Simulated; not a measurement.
**GaHO₂ (singlet): correlated methods under varied settings at a displaced geometry (v2)**

Aim: run GaHO₂ (singlet) at one geometry under a spread of methods and options, and see what each costs and gives.

Method: the settings change from run to run; program: unnamed code, Gaussian basis.

23 further runs of the same task are left out: 14 that didn't finish, 9 set aside as unsound or not needed.

### 1 What is computed

The geometry is a PBE0/def2-TZVP stationary point (not a proven minimum) with its atoms shifted at random (size 0.100 Å). No spin-orbit coupling is included. The filled d shell of Ga may be among the frozen orbitals whatever the setting's name suggests; the logs give the count.

4 atoms, charge 0, spin multiplicity 1.

Atoms are counted from 1 here; the program's logs count them from 0.

Bond lengths: O1–Ga2 1.640 Å, Ga2–O3 1.759 Å, O3–H4 0.908 Å. Angles: O1–Ga2–O3 170.4°, Ga2–O3–H4 114.9°.

### 2 BCCD on RHF/6-31G

in.yaml reads:

```yaml
crystal:
  periodic: [false, false, false]
  atoms:
    - {symbol: O, position_ang: [0.125675, 0.013108, 1.671977]}
    - {symbol: Ga, position_ang: [-0.039169, 0.016681, 0.040133]}
    - {symbol: O, position_ang: [0.037425, -0.127333, -1.711020]}
    - {symbol: H, position_ang: [0.120532, 0.659234, -2.156417]}
basis:
  gaussian: {orbitals: 6-31G}
magnetization: {spin_polarized: false}
correlation: {method: bccd, electrons: valence}
accuracy: high
```

The run is started by

```sh
> dft run in.yaml --threads 1 --pin off --events-out ev --progress --plain --max-ram 2393MiB
```

Log:

```text
Functional definition: HF
  name "HF"
  cite "Fock, Z. Phys. 61, 126 (1930) doi:10.1007/BF01340294"
  parent pbe
  exchange = exact_x
  correlation = 0
855 factors; integrals over basis functions are off by at most 6.4e-9 eV
mean field evaluation 1: about -56406.5155 eV, gradient 5.5e1 eV
mean field evaluation 2: about -56406.5670 eV, gradient 5.5e1 eV
mean field evaluation 4: about -56412.8379 eV, gradient 8.9e0 eV
mean field evaluation 8: about -56413.0091 eV, gradient 3.7e-1 eV
mean field evaluation 16: about -56413.0104 eV, gradient 1.6e-8 eV
mean field -56413.01037175 eV, -2073.1398930499 hartree, gradient 1.9e-8 eV, S^2 0.000000; 0 other end points of the search recorded, 0 dependent functions left out
11 core orbitals not correlated: weight in the atoms' cores, before any rotation towards them, 1.000 or more for the frozen orbitals, at most 0.000 for the correlated occupied ones
reference -56413.01037175 eV, -2073.1398930499 hartree; 13, 13 occupied and 25, 25 virtual orbitals, 855 factors
second order -13.39352754 eV of doubles, -0.00000000 eV of singles
cycle   1  -11.68830897 eV  change     1.7e0 eV  update   2.0e-1
cycle   2  -12.42288966 eV  change   -7.3e-1 eV  update   1.3e-1
cycle   3  -12.59504396 eV  change   -1.7e-1 eV  update   4.3e-2
cycle   4  -12.59147365 eV  change    3.6e-3 eV  update   2.0e-2
cycle   5  -12.56965886 eV  change    2.2e-2 eV  update   4.9e-3
cycle   6  -12.57384589 eV  change   -4.2e-3 eV  update   2.7e-3
cycle   7  -12.57399751 eV  change   -1.5e-4 eV  update   1.2e-3
cycle   8  -12.57234766 eV  change    1.6e-3 eV  update   4.5e-4
cycle   9  -12.57237096 eV  change   -2.3e-5 eV  update   1.4e-4
cycle  10  -12.57252966 eV  change   -1.6e-4 eV  update   6.8e-5
cycle  11  -12.57245232 eV  change    7.7e-5 eV  update   3.8e-5
cycle  12  -12.57245641 eV  change   -4.1e-6 eV  update   2.3e-5
cycle  13  -12.57249396 eV  change   -3.8e-5 eV  update   1.0e-5
cycle  14  -12.57247306 eV  change    2.1e-5 eV  update   4.6e-6
cycle  15  -12.57247256 eV  change    5.0e-7 eV  update   1.7e-6
cycle  16  -12.57247537 eV  change   -2.8e-6 eV  update   5.2e-7
cycle  17  -12.57247511 eV  change    2.5e-7 eV  update   2.8e-7
cycle  18  -12.57247495 eV  change    1.6e-7 eV  update   1.2e-7
cycle  19  -12.57247500 eV  change   -4.8e-8 eV  update   6.5e-8
cycle  20  -12.57247357 eV  change    1.4e-6 eV  update   1.9e-7
cycle  21  -12.57247372 eV  change   -1.4e-7 eV  update   8.6e-8
cycle  22  -12.57247369 eV  change    2.2e-8 eV  update   3.5e-8
cycle  23  -12.57247366 eV  change    3.6e-8 eV  update   1.5e-8
cycle  24  -12.57247365 eV  change    2.7e-9 eV  update   7.4e-9
cycle  25  -12.57247366 eV  change   -5.4e-9 eV  update   3.4e-9
cycle  26  -12.57247366 eV  change  -4.2e-10 eV  update   1.7e-9
Total energy: -56425.58284541 eV, -2073.6019229350 hartree
```

Wall time 13 s (1 thread of Intel Xeon at 2.50GHz, shared host).

From the report: correlation -12.5725 eV; largest double amplitude 0.04.

### 3 BCCD(T) on RHF/cc-pVDZ

in.yaml, as its differences from that of step 2:

```diff
@@ -8,5 +8,5 @@
 basis:
-  gaussian: {orbitals: 6-31G}
+  gaussian: {orbitals: cc-pVDZ}
 magnetization: {spin_polarized: false}
-correlation: {method: bccd, electrons: valence}
-accuracy: high
+correlation: {method: bccd_t, electrons: outside_noble_gas, diis_vectors: 12}
+output: {forces: true}
```

Launched as before.

Log:

```text
Functional definition: HF
  name "HF"
  cite "Fock, Z. Phys. 61, 126 (1930) doi:10.1007/BF01340294"
  parent pbe
  exchange = exact_x
  correlation = 0
625 factors; integrals over basis functions are off by at most 1.2e-3 eV
mean field evaluation 1: about -56416.5709 eV, gradient 5.4e1 eV
mean field evaluation 2: about -56416.5877 eV, gradient 5.4e1 eV
mean field evaluation 4: about -56422.4617 eV, gradient 7.7e0 eV
mean field evaluation 8: about -56422.5835 eV, gradient 2.7e-1 eV
mean field evaluation 16: about -56422.5549 eV, gradient 1.9e0 eV
mean field -56422.58413962 eV, -2073.4917225299 hartree, gradient 2.0e-6 eV, S^2 0.000000; 0 other end points of the search recorded, 0 dependent functions left out
16 core orbitals not correlated, not the lowest: weight in the atoms' cores, before any rotation towards them, 0.628 or more for the frozen orbitals, at most 0.214 for the correlated occupied ones
reference -56422.58413962 eV, -2073.4917225299 hartree; 8, 8 occupied and 36, 36 virtual orbitals, 625 factors
second order -12.42314524 eV of doubles, -0.00000000 eV of singles
cycle   1  -11.56965476 eV  change    8.5e-1 eV  update   1.7e-1
cycle   2  -12.09916082 eV  change   -5.3e-1 eV  update   1.1e-1
cycle   3  -12.24478715 eV  change   -1.5e-1 eV  update   3.8e-2
cycle   4  -12.25265813 eV  change   -7.9e-3 eV  update   1.7e-2
cycle   5  -12.23586239 eV  change    1.7e-2 eV  update   3.5e-3
cycle   6  -12.23511340 eV  change    7.5e-4 eV  update   2.1e-3
cycle   7  -12.23528628 eV  change   -1.7e-4 eV  update   8.7e-4
cycle   8  -12.23488991 eV  change    4.0e-4 eV  update   4.0e-4
cycle   9  -12.23471054 eV  change    1.8e-4 eV  update   1.2e-4
cycle  10  -12.23479819 eV  change   -8.8e-5 eV  update   5.6e-5
cycle  11  -12.23482212 eV  change   -2.4e-5 eV  update   2.8e-5
cycle  12  -12.23482027 eV  change    1.8e-6 eV  update   1.6e-5
cycle  13  -12.23482448 eV  change   -4.2e-6 eV  update   6.6e-6
cycle  14  -12.23482318 eV  change    1.3e-6 eV  update   2.8e-6
perturbative correction -0.53306227 eV, -0.0195896772 hartree
the calculation of the forces begins
Total energy: -56435.35202507 eV, -2073.9609336659 hartree
Atom 0 at     0.125675     0.013108     1.671977 Å, force     0.065936     0.026425     2.044698 eV/Å
Atom 1 at    -0.039169     0.016681     0.040133 Å, force     0.026359    -0.007585    -1.272445 eV/Å
Atom 2 at     0.037425    -0.127333    -1.711020 Å, force    -0.435051    -3.384902     1.169136 eV/Å
Atom 3 at     0.120532     0.659234    -2.156417 Å, force     0.342755     3.366062    -1.941389 eV/Å
Dipole moment:    -0.081211     0.284358    -0.752658 e Å
```

Wall time 15 s (1 thread of Intel Xeon at 2.50GHz, shared host).

From the report: correlation -12.7679 eV; largest double amplitude 0.05.

### 4 BCCD(T)/cc-pVDZ

in.yaml, as its differences from that of step 3:

```diff
@@ -10,3 +10,4 @@
 magnetization: {spin_polarized: false}
-correlation: {method: bccd_t, electrons: outside_noble_gas, diis_vectors: 12}
-output: {forces: true}
+hamiltonian: {xc: {name: PBE}}
+correlation: {method: bccd_t, electrons: outside_noble_gas, diis_vectors: 4}
+accuracy: high
```

Launched as before.

Log:

```text
Functional definition: PBE
  name "PBE"
  cite "Perdew, Burke & Ernzerhof, Phys. Rev. Lett. 77, 3865 (1996) doi:10.1103/PhysRevLett.77.3865"
  parent pbe
  parameter kappa = 0.804
  parameter beta = 0.06672455060314922
  exchange = pbe_x(kappa = kappa, mu = beta*pi^2/3)
  correlation = pbe_c(beta = beta)
1212 factors; integrals over basis functions are off by at most 1.8e-8 eV
mean field evaluation 1: about -56458.4058 eV, gradient 9.1e1 eV
mean field evaluation 2: about -56458.4057 eV, gradient 9.1e1 eV
mean field evaluation 4: about -56437.7374 eV, gradient 1.3e2 eV
mean field evaluation 8: about -56474.9653 eV, gradient 5.2e0 eV
mean field evaluation 16: about -56475.0232 eV, gradient 8.1e-4 eV
mean field evaluation 32: about -56378.4655 eV, gradient 1.2e2 eV
mean field -56475.02316017 eV, -2075.4188209906 hartree, gradient 1.9e-8 eV, S^2 0.000000; 0 other end points of the search recorded, 0 dependent functions left out
16 core orbitals not correlated, not the lowest: weight in the atoms' cores, before any rotation towards them, 0.537 or more for the frozen orbitals, at most 0.278 for the correlated occupied ones
reference -56421.17592373 eV, -2073.4399715506 hartree; 8, 8 occupied and 36, 36 virtual orbitals, 1212 factors
second order -13.79179296 eV of doubles, -0.89529232 eV of singles
cycle   1  -12.00968282 eV  change     2.6e0 eV  update   2.6e-1
cycle   2  -13.04949950 eV  change    -1.0e0 eV  update   2.1e-1
cycle   3  -13.20064215 eV  change   -1.5e-1 eV  update   3.3e-2
cycle   4  -13.25651496 eV  change   -5.6e-2 eV  update   1.2e-2
cycle   5  -13.25936253 eV  change   -2.8e-3 eV  update   4.6e-3
cycle   6  -13.26439078 eV  change   -5.0e-3 eV  update   2.1e-3
cycle   7  -13.26009815 eV  change    4.3e-3 eV  update   1.1e-3
cycle   8  -13.25862140 eV  change    1.5e-3 eV  update   6.9e-4
cycle   9  -13.25900457 eV  change   -3.8e-4 eV  update   2.0e-4
cycle  10  -13.25880916 eV  change    2.0e-4 eV  update   1.1e-4
cycle  11  -13.25902597 eV  change   -2.2e-4 eV  update   5.3e-5
cycle  12  -13.25901232 eV  change    1.4e-5 eV  update   3.1e-5
cycle  13  -13.25906282 eV  change   -5.0e-5 eV  update   1.7e-5
cycle  14  -13.25906470 eV  change   -1.9e-6 eV  update   8.7e-6
cycle  15  -13.25905074 eV  change    1.4e-5 eV  update   4.6e-6
cycle  16  -13.25905186 eV  change   -1.1e-6 eV  update   2.5e-6
cycle  17  -13.25905088 eV  change    9.8e-7 eV  update   1.2e-6
cycle  18  -13.25904985 eV  change    1.0e-6 eV  update   5.9e-7
cycle  19  -13.25905037 eV  change   -5.2e-7 eV  update   2.7e-7
cycle  20  -13.25905040 eV  change   -2.9e-8 eV  update   1.5e-7
cycle  21  -13.25905052 eV  change   -1.2e-7 eV  update   1.0e-7
cycle  22  -13.25905054 eV  change   -1.5e-8 eV  update   1.6e-7
cycle  23  -13.25905043 eV  change    1.1e-7 eV  update   7.4e-8
cycle  24  -13.25905052 eV  change   -8.9e-8 eV  update   3.4e-8
cycle  25  -13.25905050 eV  change    2.1e-8 eV  update   2.1e-8
cycle  26  -13.25905048 eV  change    1.2e-8 eV  update   8.1e-9
cycle  27  -13.25905049 eV  change   -5.5e-9 eV  update   4.3e-9
cycle  28  -13.25905048 eV  change    6.1e-9 eV  update   2.4e-9
cycle  29  -13.25905048 eV  change   -1.5e-9 eV  update   1.4e-9
cycle  30  -13.25905049 eV  change   -1.4e-9 eV  update  6.7e-10
perturbative correction -0.53658530 eV, -0.0197191462 hartree
Total energy: -56434.97155952 eV, -2073.9469518149 hartree
```

Run time: 23 s. Hardware: 1 thread of Intel Xeon at 2.50GHz, shared host.

From the report: correlation -13.7956 eV; largest double amplitude 0.05.

### 5 CCSD on RHF/cc-pVDZ

in.yaml, as its differences from that of step 4:

```diff
@@ -8,6 +8,6 @@
 basis:
-  gaussian: {orbitals: cc-pVDZ}
+  gaussian: {orbitals: cc-pVDZ, fitting: {mean_field: def2-universal-jkfit}}
 magnetization: {spin_polarized: false}
-hamiltonian: {xc: {name: PBE}}
-correlation: {method: bccd_t, electrons: outside_noble_gas, diis_vectors: 4}
-accuracy: high
+correlation: {method: ccsd, electrons: outside_noble_gas}
+scf: {lower_state_search: light}
+output: {forces: true}
```

The command is unchanged.

Log:

```text
Functional definition: HF
  name "HF"
  cite "Fock, Z. Phys. 61, 126 (1930) doi:10.1007/BF01340294"
  parent pbe
  exchange = exact_x
  correlation = 0
438 factors; integrals over basis functions are off by at most 1.7e-1 eV
mean field evaluation 1: about -56416.5877 eV, gradient 5.4e1 eV
mean field evaluation 2: about -56415.6802 eV, gradient 5.9e1 eV
mean field evaluation 4: about -56422.5701 eV, gradient 1.9e0 eV
mean field evaluation 8: about -56422.5799 eV, gradient 1.1e-6 eV
mean field -56422.57988602 eV, -2073.4915662131 hartree, gradient 1.1e-6 eV, S^2 0.000000; 0 other end points of the search recorded, 0 dependent functions left out
16 core orbitals not correlated, not the lowest: weight in the atoms' cores, before any rotation towards them, 0.628 or more for the frozen orbitals, at most 0.214 for the correlated occupied ones
reference -56422.57988602 eV, -2073.4915662131 hartree; 8, 8 occupied and 36, 36 virtual orbitals, 438 factors
second order -12.42497411 eV of doubles, -0.00000000 eV of singles
cycle   1  -11.67482430 eV  change    7.5e-1 eV  update   1.7e-1
cycle   2  -12.16743789 eV  change   -4.9e-1 eV  update   8.4e-2
cycle   3  -12.32645193 eV  change   -1.6e-1 eV  update   3.5e-2
cycle   4  -12.33241006 eV  change   -6.0e-3 eV  update   1.2e-2
cycle   5  -12.32161618 eV  change    1.1e-2 eV  update   3.0e-3
cycle   6  -12.32211074 eV  change   -4.9e-4 eV  update   1.5e-3
cycle   7  -12.32204227 eV  change    6.8e-5 eV  update   6.3e-4
cycle   8  -12.32185938 eV  change    1.8e-4 eV  update   3.1e-4
cycle   9  -12.32199166 eV  change   -1.3e-4 eV  update   1.3e-4
cycle  10  -12.32205448 eV  change   -6.3e-5 eV  update   6.2e-5
cycle  11  -12.32199310 eV  change    6.1e-5 eV  update   3.4e-5
cycle  12  -12.32199817 eV  change   -5.1e-6 eV  update   2.0e-5
cycle  13  -12.32201201 eV  change   -1.4e-5 eV  update   9.5e-6
cycle  14  -12.32200906 eV  change    3.0e-6 eV  update   3.4e-6
the calculation of the forces begins
Total energy: -56434.90189508 eV, -2073.9443916938 hartree
Atom 0 at     0.125675     0.013108     1.671977 Å, force     0.017066     0.037213     1.631896 eV/Å
Atom 1 at    -0.039169     0.016681     0.040133 Å, force     0.088737    -0.064067    -1.043818 eV/Å
Atom 2 at     0.037425    -0.127333    -1.711020 Å, force    -0.441458    -3.234007     1.341241 eV/Å
Atom 3 at     0.120532     0.659234    -2.156417 Å, force     0.335655     3.260861    -1.929319 eV/Å
Dipole moment:    -0.090554     0.292171    -0.798775 e Å
```

Run time: 8.6 s. Hardware: 1 thread of Intel Xeon at 2.50GHz, shared host.

From the report: correlation -12.3220 eV; T1 0.029; largest double amplitude 0.05.

(Continued in part 2 of 2.)
